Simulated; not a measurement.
# Si2Mo: freezing in a mode

The task, for Si2Mo: freeze in mode 7 at growing amplitude.

Computed with an electronic-structure code (DFT PBE, scalar-relativistic, plane waves, PAW, unless a step's input says otherwise).

1 further run of the same task is left out (set aside as unsound or not needed).

### Step 1. The starting structure

It takes space group I4/mmm (No. 139, tetragonal). Conventional cell: a = 3.217 Å, b = 3.217 Å, c = 7.873 Å, α = 90.00°, β = 90.00°, γ = 90.00°. Si (site symmetry 4mm) is surrounded by 5 Si at 2.60 to 2.64 Å and 5 Mo at 2.62 to 2.64 Å. Mo (site symmetry 4/mmm) has 10 Si at 2.62 to 2.64 Å as nearest neighbours.

As a file:

```
Si Mo
1.0
    -1.60842    1.60842    3.93651
     1.60842   -1.60842    3.93651
     1.60842    1.60842   -3.93651
Si Mo
2 1
Cartesian
  0.0000 0.0000 2.6382
  0.0000 0.0000 5.2348
  0.0000 0.0000 0.0000
```

It is the result of an earlier relaxation at this level (volume 13.58 Å³/atom; gap on the mesh: none (metal)).

### Step 2. The reference cell

Reference values: F = -6229.1268 eV; pressure 0.01 GPa; largest force 0.002 eV/Å; gap on the mesh none (metal). It was computed beforehand with the settings of the runs below.

### Step 3. Setting up freezing in a mode

Mode 7 of the phonon run on this cell, counted from the lowest, is frozen in: each atom moves by x times its row below, so x is the largest displacement.

```
atom      ux     uy     uz
 Si1   1.000  0.000  0.000
 Si2  -1.000  0.000  0.000
 Mo3   0.000  0.000  0.000
```

### Step 4. x = -0.200 Å

File input.yaml:

```yaml
crystal:
  lattice:
    - [-1.608423697, 1.608423697, 3.9365099589]
    - [1.608423697, -1.608423697, 3.9365099589]
    - [1.608423697, 1.608423697, -3.9365099589]
  atoms:
    - { symbol: Si, position: [0.3350991346, 0.2729264619, -0.0621726727] }
    - { symbol: Si, position: [0.6649008654, 0.7270735381, 0.0621726727] }
    - { symbol: Mo, position: [0.0, 0.0, 0.0] }
basis:
  ecutwfc: 420
kpoints:
  mp_grid: { grid: [20, 20, 20] }
hamiltonian:
  xc: pbe
scf:
  occupations: { method: gaussian, width: 0.15 }
output:
  forces: true
  stress: true
  eigenvalues: true
```

Launch:

```console
dft run input.yaml --threads 2 --pin off --max-ram 5120MiB --backend cpu --events-out ev --progress --plain --runs-dir out
```

What it wrote, cut to the lines that bear on the results:

```text
Warning: RAYON_NUM_THREADS=2 ignored (pool sized by the plan → 2); use --threads N
[...]
Pseudopotentials: kind: paw
Pseudopotential: Si, paw, valence charge 4, recommended cutoff 420 eV (normal), Si.paw
Pseudopotential: Mo, paw, valence charge 14, recommended cutoff 420 eV (normal), Mo.paw
Functional definition: PBE
[...]
Crystal: 3 atoms, lattice volume = 40.735 Å³
Basis set: ecut = 420 eV, 793 PW (Γ), exchange–correlation on 64×64×64 points (8 copies of the dense FFT grid, shifted against one another)
Bands: 15, of which v1, the nominal top of the filled ones, is band 11 counted from 1 (10 counted from 0)
Symmetry: 4 space group operations
Space group: C2/m (ITA 12), of the structure as read, at distance tolerance 3.4e-5 Å
k-points: 2112 of 8000
[...]
SCF iter   1: F=—  HF=-6228.702186 eV  |F-HF|=—  |Δ(HF+E_count)|=         —  Δρ=4.85e-3  dr2=8.45e-3  ethr=1.77e-3  ⟨swp⟩=5.0  Hψ=178574  notcnv=0
[...]
SCF iter   6: F=-6228.700929 eV  HF=-6228.700929 eV  |F-HF|=1.16e-9  |Δ(HF+E_count)|=   1.32e-8  Δρ=3.97e-6  dr2=5.08e-9  ethr=4.55e-10  ⟨swp⟩=4.9  Hψ=133303  notcnv=0
[...]
SCF converged after 6 iterations
Free energy (F): -6228.700929 eV
[...]
E sigma→0 (E₀):  -6228.699357 eV
Entropy (-TS):   -0.003144 eV (-1.048 meV/atom)
Fermi energy:    15.789313 eV
[...]
--- Forces (eV/Å), atoms counted from 1 ---
  atom   1  Si     2.13340206     0.00000000     0.31283542
  atom   2  Si    -2.13340206     0.00000000    -0.31283542
  atom   3  Mo     0.00000000     0.00000000    -0.00000000
[...]
--- Stress (GPa, compression-positive) ---
        2.485236       0.000000      -2.531030
        0.000000       8.241924      -0.000000
       -2.531029      -0.000000       4.428264
  P = ⅓ Tr σ = 5.0518 GPa (50.518 kbar)
--- Band table (eV; the first three rows and the last of 2112) ---
  k-point 0: bands = ["-44.9987", "-19.2276", "-19.0930", "-18.9873", "2.3283", "9.3869", "12.2888", "12.6357", "12.8555", "13.3729", "16.1814", "17.8913", "18.7660", "19.2778", "19.5857"]
[...]
```

Run time: 36 s. Hardware: 2 threads of Arm Neoverse V1, shared host; peak memory 1.3 GiB.

### Step 5. Point x = 0.150 Å

input.yaml, as its differences from that of step 4:

```diff
@@ -6,4 +6,4 @@
   atoms:
-    - { symbol: Si, position: [0.3350991346, 0.2729264619, -0.0621726727] }
-    - { symbol: Si, position: [0.6649008654, 0.7270735381, 0.0621726727] }
+    - { symbol: Si, position: [0.3350991346, 0.3817286391, 0.0466295045] }
+    - { symbol: Si, position: [0.6649008654, 0.6182713609, -0.0466295045] }
     - { symbol: Mo, position: [0.0, 0.0, 0.0] }
@@ -21 +21,5 @@
   eigenvalues: true
+  write_density: true
+  write_potential: true
+  elf: true
+  volumetric_format: npy
```

Launch:

```console
dft run input.yaml --threads 2 --pin off --max-ram 5120MiB --backend cpu --events-out ev --progress --plain --runs-dir out
```

What it wrote, cut to the lines that bear on the results:

```text
Warning: RAYON_NUM_THREADS=2 ignored (pool sized by the plan → 2); use --threads N
[...]
[... 4 set-up lines as earlier in the session ...]
[...]
Crystal: 3 atoms, lattice volume = 40.735 Å³
Basis set: ecut = 420 eV, 793 PW (Γ), exchange–correlation on 64×64×64 points (8 copies of the dense FFT grid, shifted against one another)
Bands: 15, of which v1, the nominal top of the filled ones, is band 11 counted from 1 (10 counted from 0)
[... 2 set-up lines as earlier in the session ...]
k-points: 2112 of 8000
[...]
SCF iter   1: F=—  HF=-6228.888771 eV  |F-HF|=—  |Δ(HF+E_count)|=         —  Δρ=4.61e-3  dr2=7.88e-3  ethr=1.77e-3  ⟨swp⟩=5.0  Hψ=178185  notcnv=0
[...]
SCF iter   6: F=-6228.887602 eV  HF=-6228.887602 eV  |F-HF|=1.30e-9  |Δ(HF+E_count)|=   9.50e-9  Δρ=3.90e-6  dr2=4.96e-9  ethr=4.55e-10  ⟨swp⟩=8.3  Hψ=201754  notcnv=0
[...]
SCF converged after 6 iterations
Free energy (F): -6228.887602 eV
[...]
E sigma→0 (E₀):  -6228.886132 eV
Entropy (-TS):   -0.002939 eV (-0.980 meV/atom)
Fermi energy:    15.771360 eV
[...]
--- Forces (eV/Å), atoms counted from 1 ---
  atom   1  Si    -1.59902556     0.00000000     0.17855320
  atom   2  Si     1.59902556     0.00000000    -0.17855320
  atom   3  Mo     0.00000000     0.00000000     0.00000000
[...]
--- Stress (GPa, compression-positive) ---
        1.537925       0.000000       1.871017
        0.000000       4.610534       0.000000
        1.871017       0.000000       2.455765
  P = ⅓ Tr σ = 2.8681 GPa (28.681 kbar)
--- Band table (eV; the first three rows and the last of 2112) ---
  k-point 0: bands = ["-44.9957", "-19.1961", "-19.0797", "-19.0100", "2.3682", "9.4069", "12.3023", "12.6846", "12.9827", "13.2855", "16.1496", "18.1637", "18.8352", "19.2506", "19.6520"]
[...]
```

It took 50 s on 2 threads of Arm Neoverse V1, shared host; peak memory 1.3 GiB.

Axes a, b and c in the maps are those of this run's conventional cell (a, b, c = 8.505, 3.217, 3.217 Å).

Density in a lattice plane of the grid's cell (edges 8.50 and 3.22 Å, at 0.000 of the third edge), which holds Si and Mo.

Values in e/Å³, 6 rows by 12 columns:
```
4.42 0.64 0.20 0.15 0.20 0.28 0.25 0.32 0.33 0.41 0.39 2.47
0.47 0.24 0.18 0.19 0.34 0.42 0.30 0.37 0.09 0.43 0.35 0.59
0.22 0.24 0.25 0.37 0.19 0.35 0.32 0.35 0.19 0.37 0.25 0.24
0.47 0.59 0.35 0.43 0.09 0.37 0.30 0.42 0.34 0.19 0.18 0.24
4.42 2.47 0.39 0.41 0.33 0.32 0.25 0.28 0.20 0.15 0.20 0.64
6.30 2.65 0.29 0.25 0.24 0.23 0.23 0.23 0.24 0.25 0.29 2.65
```
Columns run along the first of these edges and rows up along the second, over one cell in 12 and 6 even steps from the bottom left corner. Atoms in the plane (fractional): Si at (0.66, 0.62), Si at (0.34, 0.38), Mo at (0.00, 0.00).

ELF in the same plane.

Ten even steps from '0' (0.11) to '9' (0.75):
```
994132002455447876994289
511220014887568523894157
023321246787564263894210
333335731246564213753333
001249836246578764212332
575149832586578841002211
998249967874455420023149
288236555543334555563288
```
Columns run along the first of these edges and rows up along the second, over one cell in 24 and 8 even steps from the bottom left corner. Atoms in the plane (fractional): Si at (0.66, 0.62), Si at (0.34, 0.38), Mo at (0.00, 0.00).

Both are smooth fields of the valence electrons: close to the nuclei they are not physical.

The highest ELF values outside the cores: 0.78 on the Si–Mo line, 0.9 Å from Si; 0.72 beside Si, off the lines to its neighbours, 0.9 Å from Si.

### Step 6. Point x = -0.100 Å

File input.yaml:

```yaml
crystal:
  lattice:
    - [-1.608423697, 1.608423697, 3.9365099589]
    - [1.608423697, -1.608423697, 3.9365099589]
    - [1.608423697, 1.608423697, -3.9365099589]
  atoms:
    - { symbol: Si, position: [0.3350991346, 0.3040127983, -0.0310863363] }
    - { symbol: Si, position: [0.6649008654, 0.6959872017, 0.0310863363] }
    - { symbol: Mo, position: [0.0, 0.0, 0.0] }
basis:
  ecutwfc: 420
kpoints:
  mp_grid: { grid: [20, 20, 20] }
hamiltonian:
  xc: pbe
scf:
  occupations: { method: gaussian, width: 0.15 }
output:
  forces: true
  stress: true
  eigenvalues: true
```

Launch:

```console
dft run input.yaml --threads 2 --pin off --max-ram 5120MiB --backend cpu --events-out ev --progress --plain --runs-dir out
```

What it wrote, cut to the lines that bear on the results:

```text
Warning: RAYON_NUM_THREADS=2 ignored (pool sized by the plan → 2); use --threads N
[...]
[... 4 set-up lines as earlier in the session ...]
[...]
Crystal: 3 atoms, lattice volume = 40.735 Å³
Basis set: ecut = 420 eV, 793 PW (Γ), exchange–correlation on 64×64×64 points (8 copies of the dense FFT grid, shifted against one another)
Bands: 15, of which v1, the nominal top of the filled ones, is band 11 counted from 1 (10 counted from 0)
[... 2 set-up lines as earlier in the session ...]
k-points: 2112 of 8000
[...]
SCF iter   1: F=—  HF=-6229.021798 eV  |F-HF|=—  |Δ(HF+E_count)|=         —  Δρ=4.46e-3  dr2=7.39e-3  ethr=1.77e-3  ⟨swp⟩=5.0  Hψ=177976  notcnv=0
[...]
SCF iter   6: F=-6229.020680 eV  HF=-6229.020680 eV  |F-HF|=1.15e-9  |Δ(HF+E_count)|=   7.05e-9  Δρ=3.99e-6  dr2=4.94e-9  ethr=4.55e-10  ⟨swp⟩=4.9  Hψ=131809  notcnv=0
[...]
SCF converged after 6 iterations
Free energy (F): -6229.020680 eV
[...]
E sigma→0 (E₀):  -6229.019280 eV
Entropy (-TS):   -0.002800 eV (-0.933 meV/atom)
Fermi energy:    15.753240 eV
[...]
--- Forces (eV/Å), atoms counted from 1 ---
  atom   1  Si     1.06286396     0.00000000     0.08068755
  atom   2  Si    -1.06286396     0.00000000    -0.08068755
  atom   3  Mo     0.00000000     0.00000000    -0.00000000
[...]
--- Stress (GPa, compression-positive) ---
        0.736900       0.000000      -1.241176
        0.000000       2.041158      -0.000000
       -1.241175      -0.000000       1.080892
  P = ⅓ Tr σ = 1.2863 GPa (12.863 kbar)
--- Band table (eV; the first three rows and the last of 2112) ---
  k-point 0: bands = ["-44.9933", "-19.1669", "-19.0698", "-19.0324", "2.3977", "9.4231", "12.3123", "12.7218", "13.0789", "13.2179", "16.1233", "18.4363", "18.8902", "19.2307", "19.6455"]
[...]
```

Run time: 36 s. Hardware: 2 threads of Arm Neoverse V1, shared host; peak memory 1.3 GiB.

### Step 7. A run with other settings

input.yaml, as its differences from that of step 6:

```diff
@@ -17,5 +17,8 @@
   occupations: { method: gaussian, width: 0.15 }
+  max_iter: 60
 output:
   forces: true
+  eigenvalues: true
   stress: true
-  eigenvalues: true
+magnetization:
+  spin_polarized: [1, 2]
```

Launch:

```console
dft run input.yaml --threads 2 --pin off --max-ram 5120MiB --backend cpu --events-out ev --progress --plain --runs-dir out
```

What it wrote:

```text
Error: YAML parse error: error: line 24 column 19: expected string scalar
  --> <input>:24:19
   |
22 |   stress: true
23 | magnetization:
24 |   spin_polarized: [1, 2]
   |                   ^ expected string scalar
```

It took 0.02 s on 2 threads of Arm Neoverse V1, shared host; peak memory 0.022 GiB.

### Step 8. What went wrong

Nothing was computed: the input was turned down at the start. Its message: «line 24 column 19: expected string scalar»

The suspect setting: magnetization.spin_polarized is [1, 2]. The key wants another kind of value (number, word, list or true/false) than the one typed.

The cure: delete magnetization.spin_polarized (the default then holds).

### Step 9. Point x = 0.050 Å

input.yaml, as its differences from that of step 6:

```diff
@@ -6,4 +6,4 @@
   atoms:
-    - { symbol: Si, position: [0.3350991346, 0.3040127983, -0.0310863363] }
-    - { symbol: Si, position: [0.6649008654, 0.6959872017, 0.0310863363] }
+    - { symbol: Si, position: [0.3350991346, 0.3506423028, 0.0155431682] }
+    - { symbol: Si, position: [0.6649008654, 0.6493576972, -0.0155431682] }
     - { symbol: Mo, position: [0.0, 0.0, 0.0] }
```

Launch:

```console
dft run input.yaml --threads 2 --pin off --max-ram 5120MiB --backend cpu --events-out ev --progress --plain --runs-dir out
```

What it wrote, cut to the lines that bear on the results:

```text
[...]
SCF converged after 6 iterations
Free energy (F): -6229.100286 eV
[...]
E sigma→0 (E₀):  -6229.098943 eV
Entropy (-TS):   -0.002687 eV (-0.896 meV/atom)
Fermi energy:    15.739873 eV
[...]
--- Forces (eV/Å), atoms counted from 1 ---
  atom   1  Si    -0.52992900     0.00000000     0.02148022
  atom   2  Si     0.52992900     0.00000000    -0.02148022
  atom   3  Mo     0.00000000     0.00000000     0.00000000
[...]
--- Stress (GPa, compression-positive) ---
        0.198932       0.000000       0.620249
        0.000000       0.514530      -0.000000
        0.620249      -0.000000       0.272013
  P = ⅓ Tr σ = 0.3285 GPa (3.285 kbar)
--- Band table (eV; the first three rows and the last of 2112) ---
  k-point 0: bands = ["-44.9917", "-19.1429", "-19.0636", "-19.0521", "2.4158", "9.4337", "12.3184", "12.7456", "13.1391", "13.1745", "16.1059", "18.6897", "18.9352", "19.2186", "19.3832"]
[...]
```

Run time: 36 s. Hardware: 2 threads of Arm Neoverse V1, shared host; peak memory 1.3 GiB.

### Step 10. A further run, with the input changed

input.yaml, as its differences from that of step 9:

```diff
@@ -11,2 +11,3 @@
   ecutwfc: 420
+  ecutrho_ratio: 1
 kpoints:
@@ -17,5 +18,6 @@
   occupations: { method: gaussian, width: 0.15 }
+  max_iter: 80
 output:
   forces: true
+  eigenvalues: true
   stress: true
-  eigenvalues: true
```

Launch:

```console
dft run input.yaml --threads 2 --pin off --max-ram 5120MiB --backend cpu --events-out ev --progress --plain --runs-dir out
```

What it wrote, cut to the lines that bear on the results:

```text
Warning: basis.ecutrho_ratio = 1 (ecutrho = 420 eV) is below the records' recommended 1680 eV
settings of this run that can trade accuracy for cost: basis.ecutrho_ratio < 4. Do not mix this run's numbers with those of runs without the same settings; the input reference describes each key
Warning: RAYON_NUM_THREADS=2 ignored (pool sized by the plan → 2); use --threads N
[...]
[... 4 set-up lines as earlier in the session ...]
[...]
Crystal: 3 atoms, lattice volume = 40.735 Å³
Basis set: ecut = 420 eV, 793 PW (Γ), exchange–correlation on 48×48×48 points (8 copies of the dense FFT grid, shifted against one another)
Bands: 15, of which v1, the nominal top of the filled ones, is band 11 counted from 1 (10 counted from 0)
[... 1 set-up line as earlier in the session ...]
[...]
SCF converged after 6 iterations
Free energy (F): -6229.254607 eV
[...]
E sigma→0 (E₀):  -6229.253267 eV
Entropy (-TS):   -0.002678 eV (-0.893 meV/atom)
Fermi energy:    15.752737 eV
[...]
--- Forces (eV/Å), atoms counted from 1 ---
  atom   1  Si    -0.53519386     0.00000000    -0.01894950
  atom   2  Si     0.53519386     0.00000000     0.01894950
  atom   3  Mo     0.00000000     0.00000000     0.00000000
[...]
--- Stress (GPa, compression-positive) ---
        3.422368       0.000000       0.401176
        0.000000       3.727177      -0.000000
        0.401176      -0.000000       3.737373
  P = ⅓ Tr σ = 3.6290 GPa (36.290 kbar)
--- Band table (eV; the first three rows and the last of 2112) ---
  k-point 0: bands = ["-44.9744", "-19.1794", "-19.1018", "-19.0915", "2.4191", "9.4408", "12.3149", "12.7541", "13.1457", "13.1813", "16.1295", "18.6840", "18.9465", "19.2064", "19.3740"]
[...]
settings of this run that can trade accuracy for cost: basis.ecutrho_ratio < 4. Do not mix this run's numbers with those of runs without the same settings; the input reference describes each key
```

Run time: 63 s. Hardware: 2 threads of Arm Neoverse V1, shared host; peak memory 1.5 GiB.

### Step 11. Can this result be trusted?

This run ends as converged, with warnings (cutoff below recommended). Its log warns: «basis.ecutrho_ratio = 1 (ecutrho = 420 eV) is below the records' recommended 1680 eV»

Look at the input: basis.ecutrho_ratio is 1. The density grid can't hold the products of the orbitals.

The way back: delete basis.ecutrho_ratio (the default then holds).

```
    run     ending   energy change  pressure (GPa)  gap (eV)  force (eV/Å)  cycles  time
 step 9  converged               0             0.3      0.00          0.53       6  36 s
altered  converged  -51.4 meV/atom             3.6      0.00          0.54       6  63 s
```

Changing the numerical grids moves the energy by -51.4 meV/atom, and the pressure goes from 0.3 to 3.6 GPa. The log warns that the cutoff is under what these potentials recommend, so the shift holds truncation error. Cost: 63 s against 36 s.

### Step 12. x = 0.175 Å

input.yaml, as its differences from that of step 9:

```diff
@@ -6,4 +6,4 @@
   atoms:
-    - { symbol: Si, position: [0.3350991346, 0.3506423028, 0.0155431682] }
-    - { symbol: Si, position: [0.6649008654, 0.6493576972, -0.0155431682] }
+    - { symbol: Si, position: [0.3350991346, 0.3895002232, 0.0544010886] }
+    - { symbol: Si, position: [0.6649008654, 0.6104997768, -0.0544010886] }
     - { symbol: Mo, position: [0.0, 0.0, 0.0] }
```

Launch:

```console
dft run input.yaml --threads 2 --pin off --max-ram 5120MiB --backend cpu --events-out ev --progress --plain --runs-dir out
```

What it wrote, cut to the lines that bear on the results:

```text
Warning: RAYON_NUM_THREADS=2 ignored (pool sized by the plan → 2); use --threads N
[...]
[... 4 set-up lines as earlier in the session ...]
[...]
Crystal: 3 atoms, lattice volume = 40.735 Å³
Basis set: ecut = 420 eV, 793 PW (Γ), exchange–correlation on 64×64×64 points (8 copies of the dense FFT grid, shifted against one another)
Bands: 15, of which v1, the nominal top of the filled ones, is band 11 counted from 1 (10 counted from 0)
[... 2 set-up lines as earlier in the session ...]
k-points: 2112 of 8000
[...]
SCF iter   1: F=—  HF=-6228.802158 eV  |F-HF|=—  |Δ(HF+E_count)|=         —  Δρ=4.72e-3  dr2=8.16e-3  ethr=1.77e-3  ⟨swp⟩=5.0  Hψ=178400  notcnv=0
[...]
SCF iter   6: F=-6228.800948 eV  HF=-6228.800948 eV  |F-HF|=1.28e-9  |Δ(HF+E_count)|=   1.12e-8  Δρ=3.91e-6  dr2=5.01e-9  ethr=4.55e-10  ⟨swp⟩=4.9  Hψ=133482  notcnv=0
[...]
SCF converged after 6 iterations
Free energy (F): -6228.800948 eV
[...]
E sigma→0 (E₀):  -6228.799435 eV
Entropy (-TS):   -0.003026 eV (-1.009 meV/atom)
Fermi energy:    15.780740 eV
[...]
--- Forces (eV/Å), atoms counted from 1 ---
  atom   1  Si    -1.86699346     0.00000000     0.24138053
  atom   2  Si     1.86699346     0.00000000    -0.24138053
  atom   3  Mo     0.00000000     0.00000000     0.00000000
[...]
--- Stress (GPa, compression-positive) ---
        2.001236       0.000000       2.195095
        0.000000       6.292840       0.000000
        2.195094       0.000000       3.365170
  P = ⅓ Tr σ = 3.8864 GPa (38.864 kbar)
--- Band table (eV; the first three rows and the last of 2112) ---
  k-point 0: bands = ["-44.9972", "-19.2116", "-19.0859", "-18.9986", "2.3495", "9.3973", "12.2960", "12.6615", "12.9226", "13.3270", "16.1651", "18.0270", "18.8023", "19.2633", "19.6192"]
[...]
```

Run time: 36 s. Hardware: 2 threads of Arm Neoverse V1, shared host; peak memory 1.3 GiB.

### Step 13. Point x = 0.125 Å

input.yaml, as its differences from that of step 12:

```diff
@@ -6,4 +6,4 @@
   atoms:
-    - { symbol: Si, position: [0.3350991346, 0.3895002232, 0.0544010886] }
-    - { symbol: Si, position: [0.6649008654, 0.6104997768, -0.0544010886] }
+    - { symbol: Si, position: [0.3350991346, 0.373957055, 0.0388579204] }
+    - { symbol: Si, position: [0.6649008654, 0.626042945, -0.0388579204] }
     - { symbol: Mo, position: [0.0, 0.0, 0.0] }
```

Launch:

```console
dft run input.yaml --threads 2 --pin off --max-ram 5120MiB --backend cpu --events-out ev --progress --plain --runs-dir out
```

What it wrote, cut to the lines that bear on the results:

```text
[...]
SCF converged after 6 iterations
Free energy (F): -6228.960844 eV
[...]
E sigma→0 (E₀):  -6228.959411 eV
Entropy (-TS):   -0.002865 eV (-0.955 meV/atom)
Fermi energy:    15.761976 eV
[...]
--- Forces (eV/Å), atoms counted from 1 ---
  atom   1  Si    -1.33071227     0.00000000     0.12487993
  atom   2  Si     1.33071227     0.00000000    -0.12487993
  atom   3  Mo     0.00000000     0.00000000     0.00000000
[...]
--- Stress (GPa, compression-positive) ---
        1.111339       0.000000       1.554069
        0.000000       3.194054       0.000000
        1.554068       0.000000       1.695694
  P = ⅓ Tr σ = 2.0004 GPa (20.004 kbar)
--- Band table (eV; the first three rows and the last of 2112) ---
  k-point 0: bands = ["-44.9944", "-19.1811", "-19.0743", "-19.0213", "2.3844", "9.4156", "12.3078", "12.7048", "13.0350", "13.2489", "16.1355", "18.3006", "18.8646", "19.2397", "19.6830"]
[...]
```

Wall time 36 s (2 threads of Arm Neoverse V1, shared host); peak memory 1.3 GiB.

(Continued in part 2 of 2.)
